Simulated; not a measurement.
# NiS: magnetic states, part 2 of 3

Aim: for NiS, compare magnetic states; the runs are single point and relaxing cell and atoms.

DFT PBEsol, scalar-relativistic, plane waves, PAW. Earlier steps stand in the parts before.

### Step 5. Relaxing cell and atoms: moments +−

input.yaml

```yaml
crystal:
  lattice:
    - [3.425, 0.0, 0.0]
    - [-1.7125, 2.966137008, 0.0]
    - [0.0, 0.0, 5.34]
  atoms:
    - { symbol: Ni, position: [0.0, 0.0, 0.0], spin: 1.5 }
    - { symbol: Ni, position: [0.0, 0.0, 0.5], spin: -1.5 }
    - { symbol: S, position: [0.3333333333, 0.6666666667, 0.25] }
    - { symbol: S, position: [0.6666666667, 0.3333333333, 0.75] }
magnetization:
  spin_polarized: true
scf:
  occupations: { method: gaussian, width: 0.02 }
output:
  forces: true
  stress: true
  populations: true
  write_density: true
  write_potential: true
  elf: true
  volumetric_format: npy
hamiltonian:
  xc: pbesol
relax:
  f_tol: 0.01
  cell: { stress_tol: 0.02 }
kpoints:
  mp_grid: { grid: [16, 16, 10] }
```

Launch:

```
$ dft run input.yaml --threads 2 --pin off --max-ram 6144MiB --backend cpu --events-out ev --progress --plain --runs-dir out
```

The program printed:

```text
Warning: RAYON_NUM_THREADS=2 ignored (pool sized by the plan → 2); use --threads N
Engine: dft, aarch64-unknown-linux-gnu
Pseudopotentials: kind: paw
Pseudopotential: Ni, paw, valence charge 18, recommended cutoff 420 eV (normal), Ni.paw
Pseudopotential: S, paw, valence charge 6, recommended cutoff 420 eV (normal), S.paw
Functional definition: PBEsol
  exchange = pbesol_x
  correlation = pbesol_c
Crystal: 4 atoms, lattice volume = 54.249 Å³
Basis set: ecut = 420 eV, 1085 PW (Γ), exchange–correlation on 48×48×72 points (8 copies of the dense FFT grid, shifted against one another)
Bands: 31, of which v1, the nominal top of the filled ones, is band 24 counted from 1 (23 counted from 0)
Symmetry: 12 space group operations
Space group: P-3m1 (ITA 164), of the structure as read, at distance tolerance 3.8e-5 Å
Magnetic group: BNS 194.269 (UNI 1499), of the structure as read, at distance tolerance 3.8e-5 Å
k-points: 264 of 2560
Non-local potential: Ni, projectors of the file, l = 0: 3, l = 1: 2, l = 2: 3, l = 3: 1
Non-local potential: S, projectors of the file, l = 0: 2, l = 1: 2, l = 2: 2
PAW form: soft (Blöchl's): semilocal exchange-correlation on the pseudo side does not see the compensation charge
PAW frozen core: Ni, regenerated for the run's functional, and the local potential with it (the file was generated under x = pbe(κ = 0.804, μ = 0.2195149727645171), c = pbe(β = 0.06672455060314922))
PAW frozen core: S, regenerated for the run's functional, and the local potential with it (the file was generated under x = pbe(κ = 0.804, μ = 0.2195149727645171), c = pbe(β = 0.06672455060314922))
PAW one-centre angular grid: Ni, 590 points (default); XC on 64 Gauss nodes
PAW one-centre angular grid: S, 110 points (default); XC on 64 Gauss nodes
Initial density: superposition of atomic densities (chi_scale 0.1, normalization cell)
Starting moments: Σ|m| = 3 μB on 2 of 4 sites
Starting magnetic order: altermagnet, g-wave, bulk spin-momentum locking; spin-degenerate planes through Γ normal to [0 0 1], [1 -1 0], [1 2 0], [2 1 0] of the run's lattice
Initial wavefunctions: pseudopotential atomic-orbital guess
Functional: x = pbesol(κ = 0.804, μ = 0.12345679012345678), c = pbesol(β = 0.046)
iter 1 solved again at ethr=7.96e-4 eV; its pass at ethr=3.10e-3 eV (dr2=3.82e-1 eV) is discarded
SCF iter   1: F=—  HF=-13377.979478 eV  |F-HF|=—  |Δ(HF+E_count)|=         —  Δρ=3.80e-2 (↑3.80e-2 ↓3.80e-2)  dr2=3.85e-1  dr2_m=3.58e-1  M=0.000 μB ∫|m|=2.581 μB  β_m=0.30  ethr=7.96e-4  ⟨swp⟩=1.1  Hψ=84294  notcnv=0
Mixer restart at iter 1: flushing history
preconditioner: auto → Resta (q_TF=auto, 2.673 Å⁻¹)  ε∞=11.3  [insulator: Δε(μ)=0.194 eV  Ē_g=8.896 eV  σ=0.020 eV  W_gap=1.00  n_scr=22 (ndim 8)  ℏωp=28.5 eV  f_vac=0.000  D(μ)=0.00/eV (n_scr^D=0)  ε∞_Penn≈11.3]
spin=Collinear: Resta preconditioning applied to the charge; magnetization (m = ρ↑ − ρ↓) channel mixes plain (no charge-response kernel on spin).
SCF iter   2: F=—  HF=-13378.715616 eV  |F-HF|=—  |Δ(HF+E_count)|=   7.36e-1  Δρ=3.22e-2 (↑3.21e-2 ↓3.22e-2)  dr2=3.88e-1  dr2_m=2.74e-1  M=0.000 μB ∫|m|=2.409 μB  β_m=0.65  ethr=7.96e-4  ⟨swp⟩=2.0  Hψ=19238  notcnv=0
SCF iter   3: F=—  HF=-13380.322399 eV  |F-HF|=—  |Δ(HF+E_count)|=    1.61e0  Δρ=2.43e-2 (↑2.43e-2 ↓2.43e-2)  dr2=2.79e-1  dr2_m=2.31e-1  M=0.000 μB ∫|m|=2.144 μB  β_m=0.82  ethr=7.96e-4  ⟨swp⟩=2.8  Hψ=27803  notcnv=0  defer=6
SCF iter   4: F=—  HF=-13381.383607 eV  |F-HF|=—  |Δ(HF+E_count)|=         —  Δρ=6.10e-2 (↑6.07e-2 ↓6.10e-2)  dr2=5.88e-1  dr2_m=1.66e0  M=0.000 μB ∫|m|=0.881 μB  β_m=1.00  ethr=5.81e-4  ⟨swp⟩=3.0  Hψ=34612  notcnv=0  defer=1176
Mixer restart at iter 4: flushing history
SCF iter   5: F=—  HF=-13381.804368 eV  |F-HF|=—  |Δ(HF+E_count)|=   4.21e-1  Δρ=4.28e-2 (↑4.28e-2 ↓4.27e-2)  dr2=2.09e0  dr2_m=8.56e-3  M=0.000 μB ∫|m|=0.797 μB  β_m=0.82  ethr=1.04e-4  ⟨swp⟩=4.0  Hψ=42820  notcnv=0  defer=1176
SCF iter   6: F=—  HF=-13383.592795 eV  |F-HF|=—  |Δ(HF+E_count)|=    1.79e0  Δρ=9.32e-2 (↑9.25e-2 ↓9.32e-2)  dr2=1.07e1  dr2_m=2.81e-1  M=-0.001 μB ∫|m|=0.313 μB  β_m=0.47  ethr=1.04e-4  ⟨swp⟩=4.0  Hψ=56790  notcnv=0  defer=1122  recentre
SCF iter   7: F=—  HF=-13381.134968 eV  |F-HF|=—  |Δ(HF+E_count)|=    2.46e0  Δρ=1.10e-2 (↑1.10e-2 ↓1.08e-2)  dr2=2.05e-2  dr2_m=4.64e-2  M=0.000 μB ∫|m|=0.552 μB  β_m=0.52  ethr=1.04e-4  ⟨swp⟩=4.0  Hψ=47322  notcnv=0  defer=1165
SCF iter   8: F=—  HF=-13381.121861 eV  |F-HF|=—  |Δ(HF+E_count)|=   1.31e-2  Δρ=5.78e-3 (↑4.47e-3 ↓5.78e-3)  dr2=1.23e-3  dr2_m=1.28e-2  M=0.001 μB ∫|m|=0.350 μB  β_m=0.85  ethr=4.27e-5  ⟨swp⟩=2.5  Hψ=33582  notcnv=0  defer=1134
SCF iter   9: F=—  HF=-13381.126208 eV  |F-HF|=—  |Δ(HF+E_count)|=   4.35e-3  Δρ=5.97e-3 (↑5.97e-3 ↓2.82e-3)  dr2=2.83e-2  dr2_m=1.73e-3  M=-0.002 μB ∫|m|=0.150 μB  β_m=0.85  ethr=2.56e-6  ⟨swp⟩=2.5  Hψ=33120  notcnv=0  defer=1134
SCF iter  10: F=—  HF=-13381.124336 eV  |F-HF|=—  |Δ(HF+E_count)|=   1.87e-3  Δρ=4.41e-3 (↑1.67e-3 ↓4.41e-3)  dr2=1.29e-2  dr2_m=1.29e-3  M=0.002 μB ∫|m|=0.132 μB  β_m=0.70  ethr=2.56e-6  ⟨swp⟩=2.7  Hψ=32886  notcnv=0  defer=1134
SCF iter  11: F=—  HF=-13381.122472 eV  |F-HF|=—  |Δ(HF+E_count)|=   1.86e-3  Δρ=7.61e-4 (↑6.57e-4 ↓7.61e-4)  dr2=3.95e-4  dr2_m=6.13e-5  M=-0.000 μB ∫|m|=0.049 μB  β_m=0.85  ethr=2.56e-6  ⟨swp⟩=2.0  Hψ=32321  notcnv=0  defer=1138
SCF iter  12: F=—  HF=-13381.122574 eV  |F-HF|=—  |Δ(HF+E_count)|=   1.02e-4  Δρ=7.15e-4 (↑6.31e-4 ↓7.15e-4)  dr2=1.20e-5  dr2_m=2.22e-4  M=0.000 μB ∫|m|=0.065 μB  β_m=0.92  ethr=8.23e-7  ⟨swp⟩=2.1  Hψ=22688  notcnv=0  defer=1132
SCF iter  13: F=—  HF=-13381.122596 eV  |F-HF|=—  |Δ(HF+E_count)|=   2.18e-5  Δρ=2.88e-4 (↑2.38e-4 ↓2.88e-4)  dr2=1.11e-5  dr2_m=3.19e-5  M=-0.000 μB ∫|m|=0.027 μB  β_m=0.96  ethr=2.50e-8  ⟨swp⟩=2.3  Hψ=30263  notcnv=0  defer=1132
SCF iter  14: F=—  HF=-13381.122599 eV  |F-HF|=—  |Δ(HF+E_count)|=   2.66e-6  Δρ=6.42e-5 (↑5.42e-5 ↓6.42e-5)  dr2=8.16e-7  dr2_m=1.51e-6  M=-0.000 μB ∫|m|=0.007 μB  β_m=0.98  ethr=2.31e-8  ⟨swp⟩=2.0  Hψ=28098  notcnv=0  defer=1132
SCF iter  15: F=—  HF=-13381.122599 eV  |F-HF|=—  |Δ(HF+E_count)|=   3.04e-7  Δρ=9.90e-6 (↑9.90e-6 ↓2.04e-6)  dr2=4.37e-8  dr2_m=1.29e-8  M=-0.000 μB ∫|m|=0.001 μB  β_m=0.99  ethr=1.70e-9  ⟨swp⟩=2.0  Hψ=28209  notcnv=0  defer=1130
SCF iter  16: F=—  HF=-13381.122599 eV  |F-HF|=—  |Δ(HF+E_count)|=   5.48e-9  Δρ=3.29e-6 (↑3.29e-6 ↓9.59e-7)  dr2=7.45e-9  dr2_m=7.88e-10  M=-0.000 μB ∫|m|=0.000 μB  β_m=0.95  ethr=9.11e-11  ⟨swp⟩=2.1  Hψ=23099  notcnv=0  defer=1130
SCF iter  17: F=—  HF=-13381.122599 eV  |F-HF|=—  |Δ(HF+E_count)|=  2.62e-10  Δρ=1.04e-6 (↑8.88e-7 ↓1.04e-6)  dr2=1.59e-9  dr2_m=3.51e-12  M=0.000 μB ∫|m|=0.000 μB  β_m=0.97  ethr=1.55e-11  ⟨swp⟩=1.8  Hψ=21634  notcnv=0  defer=1130
SCF iter  18: F=-13381.122599 eV  HF=-13381.122599 eV  |F-HF|=1.28e-8  |Δ(HF+E_count)|=  5.84e-10  Δρ=2.65e-6 (↑2.54e-6 ↓2.65e-6)  dr2=1.33e-8  dr2_m=1.66e-12  M=0.000 μB ∫|m|=0.000 μB  ethr=3.30e-12  ⟨swp⟩=4.3  Hψ=73377  notcnv=0
WARN: the starting moments were not kept: the SCF closed with an absolute magnetisation of 2.2e-5 μB, where they sum to 3 μB in size (2 sites). That is at most 0.1 of that sum. Measured as dr2_m measures the in/out step, that magnetisation stands 5.5e-10 eV from none, at or under the dr2_threshold of 1.0e-7 eV: it is no larger than a step whose dr2_m would equal this threshold. The system may hold no moment; this SCF shows only that its start led to no more than that. To try another start: raise the starting moments (crystal.atoms[].spin, magnetization.per_species, magnetization.initial_magnetization, or on a non-collinear deck that types none of these the spinor_matrix: blocks that start its atoms; where the total moment is fixed, keep their sum and leave initial_magnetization as it is; typed ones take the place of any that the run laid by itself, positive ones on a crystal's lanthanoids without a Hubbard term where scf.initial_density.shell_occupations: [] is typed) or, if the notice of its spin-set hold's release reads "site moments contracting" or "site moments show no strong build", lengthen the hold (scf.mixing.spin_hold: { on: { confirm: 4 } }). Each may lead to a state that holds a moment. A second SCF, from the converged charge density, with the starting moments and any scf.initial_density.shell_occupations laid on it anew, would have followed, and was not run: the deck does not ask for one (magnetization.retry_lost_moments is false, the default). To let it run, set magnetization.retry_lost_moments: true and run the deck again, where that key's refused combinations let it; where memory then withholds it, that run's warning says so.
SCF 1 converged in 18 iterations: F = -13381.122599 eV  dr2 = 1.33e-8
relax step   1: F+E_penalty+E_count = -13381.12259918 eV  Δ(F+E_penalty+E_count) = +0.000e0 eV  max|allowed force component| = 3.107e-5 eV/Å  Δτ_max = 0.0000 Å  P = -8.586 GPa  Ω = 54.249 Å³  (18 SCF iters, dr2 threshold 1.00e-7 eV, accepted)
[... from here on, the SCF cycles and remarks between the steps are left out ...]
relax step   2: F+E_penalty+E_count = -13381.21657591 eV  Δ(F+E_penalty+E_count) = -9.398e-2 eV  max|allowed force component| = 4.205e-5 eV/Å  Δτ_max = 0.0000 Å  P = -4.204 GPa  Ω = 52.400 Å³  energy of the carried Pulay correction = +3.585e-4 eV  (12 SCF iters, dr2 threshold 4.00e-7 eV, accepted)
relax step   3: F+E_penalty+E_count = -13381.24132738 eV  Δ(F+E_penalty+E_count) = -2.475e-2 eV  max|allowed force component| = 1.031e-4 eV/Å  Δτ_max = 0.0000 Å  P = +0.813 GPa  Ω = 50.685 Å³  energy of the carried Pulay correction = +7.042e-4 eV  (11 SCF iters, dr2 threshold 4.00e-7 eV, accepted)
relax step   4: F+E_penalty+E_count = -13381.24285168 eV  Δ(F+E_penalty+E_count) = -1.524e-3 eV  max|allowed force component| = 1.453e-4 eV/Å  Δτ_max = 0.0000 Å  P = +0.058 GPa  Ω = 50.921 Å³  energy of the carried Pulay correction = +6.547e-4 eV  (10 SCF iters, dr2 threshold 4.00e-7 eV, accepted)
relax step   5: F+E_penalty+E_count = -13381.24285160 eV  Δ(F+E_penalty+E_count) = +7.853e-8 eV  max|allowed force component| = 1.069e-5 eV/Å  Δτ_max = 0.0000 Å  P = -0.001 GPa  Ω = 50.939 Å³  energy of the carried Pulay correction = +6.510e-4 eV  (8 SCF iters, dr2 threshold 1.03e-8 eV, accepted)
relax step   6: F+E_penalty+E_count = -13381.24285168 eV  Δ(F+E_penalty+E_count) = -7.395e-8 eV  max|allowed force component| = 1.772e-5 eV/Å  Δτ_max = 0.0000 Å  P = -0.000 GPa  Ω = 50.939 Å³  energy of the carried Pulay correction = +6.511e-4 eV  (8 SCF iters, accepted)
relax step   7: F+E_penalty+E_count = -13381.24200024 eV  Δ(F+E_penalty+E_count) = +8.514e-4 eV  max|allowed force component| = 1.789e-5 eV/Å  Δτ_max = 0.0000 Å  P = +0.016 GPa  Ω = 50.939 Å³  stress off target by 2.01e-2 GPa  SCF on the basis re-selected at this cell (its energy is not comparable with the rows above)  (14 SCF iters)
relax step   8: F+E_penalty+E_count = -13381.24199940 eV  Δ(F+E_penalty+E_count) = +8.399e-7 eV  max|allowed force component| = 5.684e-6 eV/Å  Δτ_max = 0.0000 Å  P = -0.000 GPa  Ω = 50.944 Å³  energy of the carried Pulay correction = -1.117e-6 eV  (7 SCF iters, dr2 threshold 1.01e-9 eV, accepted)
relax step   9: F+E_penalty+E_count = -13381.24200017 eV  Δ(F+E_penalty+E_count) = -7.750e-7 eV  max|allowed force component| = 5.442e-6 eV/Å  Δτ_max = 0.0000 Å  P = -0.000 GPa  Ω = 50.944 Å³  stress off target by 2.81e-4 GPa  SCF on the basis re-selected at this cell (its energy is not comparable with the rows above)  (11 SCF iters)
basis re-selected at this cell: Δ(F+E_penalty+E_count) = -7.750e-7 eV, ΔP = +0.000 GPa vs the last step (what re-selecting the basis moved, of the pressure what is left beyond the Pulay correction that the steps carried, after the strain that the cell walked since its last selection, with what the two solves' SCF thresholds leave and, on support functions, any second-order correction that the steps lacked; it is no measure of the basis error at this ecutwfc). This SCF's stress stands 2.81e-4 GPa from its target on what of the cell is left free (relax.cell.stress_tol is 2.00e-2 GPa) and its largest allowed force component is 5.44e-6 eV/Å (relax.f_tol is 1.00e-2 eV/Å): within both
SCF converged after 11 iterations
Magnetization: -0.0000 μB (24.0000 up, 24.0000 down)
Absolute magnetization: 0.0000 μB (∫|ρ↑−ρ↓|, with the PAW one-centre terms)
Spin contamination: 0.0000 ħ² per cell (⟨S²⟩ above its minimum at these occupations)
Per-site moments (μB) at R_I (Å): [(-3.2787368126771612e-9, 0.9650619593298634), (2.6275205538694105e-9, 0.9650622131404065), (-1.0379201312062497e-10, 0.9650619593298634), (-1.0379186101310412e-10, 0.9650619593298634)]
Free energy (F): -13381.242000 eV
Harris-Foulkes:  -13381.242000 eV  (|F-HF|=5.46e-12)
Internal energy: -13381.241458 eV  (E = F + TS)
E sigma→0 (E₀):  -13381.241729 eV
Entropy (-TS):   -0.000542 eV (-0.136 meV/atom)
Fermi energy:    14.117961 eV
--- Per-component energies (eV) ---
  E_band       = -650.263220
  E_kinetic    = 784.229057
  E_local      = -8831.492148  (includes V_loc(G=0)·N_el)
  E_nonlocal   = 1341.204644
  E_hartree    = 3760.895000
  E_xc         = -362.328168
  E_vxc        = -395.057374  (∫ρ·V_xc dr)
  E_paw        = -4366.024941  (= ΣΔE_a)
  E_vpaw       = -1070.938425  (= ΣTr[D̂ρ^β])
  E_aug_tail   = 0.000943  (compensation charges beyond the density's cutoff)
  E_ewald      = -5708.244322
  E_core_change = 0.518476  (= ΣΔE_core)
  E_smearing   = -0.000542  (= −TS)
  E_closure    = 0.000000  (closes the sum)
  Σ components = -13381.242000   (vs F -13381.242000, Δ=0.00e0)
--- Forces (eV/Å), atoms counted from 1 ---
  atom   1  Ni     0.00000000     0.00000000     0.00000000
  atom   2  Ni    -0.00000000     0.00000000     0.00000000
  atom   3  S     -0.00000000     0.00000000     0.00000544
  atom   4  S      0.00000000     0.00000000    -0.00000544
  max |Σ_I F_I| component: 1.85e-17 eV/Å
--- Stress (GPa, compression-positive) ---
       -0.000281       0.000000      -0.000000
        0.000000      -0.000281       0.000000
       -0.000000       0.000000      -0.000033
  P = ⅓ Tr σ = -0.0002 GPa (-0.002 kbar)
--- Band table (eV; the first three rows and the last of 528) ---
  k-point 0 ↑: bands = ["-89.1052", "-89.0961", "-49.7241", "-49.6678", "-49.6678", "-49.6583", "-49.6583", "-49.6245", "-2.2131", "0.5598", "5.9216", "8.8050", "8.8050", "10.5358", "11.3051", "11.3051", "11.5587", "11.5587", "12.3375", "12.3375", "12.5828", "12.5828", "13.4536", "13.8481", "15.7295", "15.7295", "17.3098", "18.8993", "20.5150", "20.5150", "24.6835"]
[... 3 lines left out ...]
--- Relaxed structure (7 steps of the walk, 7 accepted, 2 SCFs on fresh bases) ---
  F+E_penalty+E_count = -13381.24200017 eV   max|allowed force component| = 5.442e-6 eV/Å   (the final SCF, on the basis selected at the relaxed cell)
  cell:  # Å, volume = 50.9440 Å³
    - [3.404639670553025, -3.267166896383219e-35, -2.4414479496210817e-17]
    - [-1.7023198352765125, 2.948504445431202, 6.103619874052707e-18]
    - [-3.806520306829902e-17, -1.0988477619120093e-17, 5.074818057841311]
  atoms:
    - { symbol: Ni, position: [-9.168846305215424e-35, 1.0726650076058117e-35, 0.0] }
    - { symbol: Ni, position: [-7.703719777548943e-34, -3.851859888774472e-34, 0.5] }
    - { symbol: S, position: [0.33333333333333337, 0.6666666666666669, 0.2499998882092037] }
    - { symbol: S, position: [0.6666666666666667, 0.33333333333333337, 0.7500001117907963] }
--- Löwdin populations: 4 sites ---
  site symbol       q [e]    m [muB]
     0     Ni     17.4194    -0.0000
     1     Ni     17.4194     0.0000
     2      S      6.3402    -0.0000
     3      S      6.3402    -0.0000
  spilling = 0.010014 (of n_electrons = 48.000000)
```

Wall time 4.3 min (2 threads of Arm Neoverse V1, shared host); peak memory 0.87 GiB.

Relaxation path:

```
step  E - E(step 1) (eV/cell)  largest force component (eV/Å)  pressure (GPa)  volume (Å³)
   1                   0.0000                          0.0000           -8.59        54.25
   2                  -0.0940                          0.0000           -4.20        52.40
   3                  -0.1187                          0.0001            0.81        50.68
   4                  -0.1203                          0.0001            0.06        50.92
   5                  -0.1203                          0.0000            0.00        50.94
   6                  -0.1203                          0.0000            0.00        50.94
   7                  -0.1194                          0.0000            0.02        50.94
   8                  -0.1194                          0.0000            0.00        50.94
   9                  -0.1194                          0.0000            0.00        50.94
```

Step 1 is the start. Steps 7, 9 each repeat the geometry before them on a plane-wave basis chosen anew, so the energy can jump there without any move.

|  | before | after | change |
| --- | --- | --- | --- |
| a (Å) | 3.425 | 3.405 | -0.6 % |
| b (Å) | 3.425 | 3.405 | -0.6 % |
| c (Å) | 5.340 | 5.075 | -5.0 % |
| volume (Å³/atom) | 13.56 | 12.74 | -6.1 % |
| shortest distance (Å) | 2.386 | 2.340 | -1.9 % |
| space group (0.01 Å) | P6_3/mmc | P6_3/mmc | same |

By site:

```
atom  Löwdin electrons
 Ni1             17.42
 Ni2             17.42
  S3              6.34
  S4              6.34
```

The Löwdin counts miss 0.48 of the 48 electrons, which the atomic orbitals do not span, so they are no charges.

Density in a lattice plane of the grid's cell (edges 3.40 and 5.07 Å, at 0.000 of the third edge), which holds Ni.

Ten even steps from '0' (0.17 e/Å³) to '9' (60.75 e/Å³):
```
5310000000000013
1100000000000001
0000000000000000
0000000000000000
0000000000000000
0000000000000000
0000000000000000
1100000000000001
5310000000000013
9620000000000026
5310000000000013
1100000000000001
0000000000000000
0000000000000000
0000000000000000
0000000000000000
0000000000000000
1100000000000001
5310000000000013
9620000000000026
```
Columns run along the first of these edges and rows up along the second, over one cell in 16 and 20 even steps from the bottom left corner. Atoms in the plane (fractional): Ni at (1.00, 0.00), Ni at (1.00, 0.50).

ELF in the same plane.

Ten even steps from '0' (0.15) to '9' (0.73):
```
7631000111000136
4310013444310013
1100136777631001
0001368888763100
0002468999864200
0001368888763100
1100136777631001
4310013444310013
7631000111000136
9842000000000248
7631000111000136
4310013444310013
1100136777631001
0001367888863100
0002468999864200
0001367888863100
1100136777631001
4310013444310013
7631000111000136
9842000000000248
```
Columns run along the first of these edges and rows up along the second, over one cell in 16 and 20 even steps from the bottom left corner. Atoms in the plane (fractional): Ni at (1.00, 0.00), Ni at (1.00, 0.50).

Both are smooth fields of the valence electrons: close to the nuclei they are not physical.

The highest ELF values outside the cores: 0.86 in the shell around S, 0.7 Å from S.

[end of part 2 of 3]
